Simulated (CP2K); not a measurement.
Crystal: TaO3.

```
CELL_PARAMETERS angstrom
3.96034 0.00000 0.00000
0.00000 3.96034 0.00000
0.00000 0.00000 3.96034
ATOMIC_POSITIONS crystal
Ta 0.50000 0.50000 0.50000
O 0.50000 0.00000 0.50000
O 0.50000 0.50000 0.00000
O 0.00000 0.50000 0.50000
```

The cell comes from a database or a generator and needn't be the stable form of this composition.

Base run:

- Program: CP2K 2026.2
- Functional: SCAN
- Potentials or basis: POTENTIAL_UZH Ta GTH-SCAN-q13, O GTH-SCAN-q6; TZVP-MOLOPT-SCAN-GTH basis
- Density cutoff: 11565 eV
- k mesh: 7 × 7 × 7
- Occupations: fermi-dirac, width 0.05 eV
- Spin: no spin polarisation

Its results: band gap on the k mesh none (metal or under the smearing width); pressure -10.1 GPa.

Question: The run is repeated on the same cell with these changes: functional from SCAN to TASK; occupations from fermi-dirac, width 0.05 eV to fermi-dirac, width 0.01 eV. What comes out?

Answer: Band gap on the k mesh none (metal or under the smearing width); pressure -2.8 GPa.

Caveats: spin-orbit coupling is left out, which moves the levels of the heavy elements; the basis of atomic orbitals isn't converged, which shifts pressures, moduli and gaps; an odd number of electrons without spin polarisation forces a metal; a magnetic or distorted state may lie lower; the potentials were made for another functional, which shifts forces and pressure (some runs).

Wall time of the runs with 4 atoms in the input: SCAN band structure, 72 s; TASK band structure, 96 s. They ran on 3 MPI ranks of Arm Neoverse V1. Launch command: `OMP_NUM_THREADS=1 mpirun -n 3 cp2k.psmp -i tao3_bands.inp -o tao3_bands.out`. Each time covers all that its run computed. The hosts were shared with other jobs.
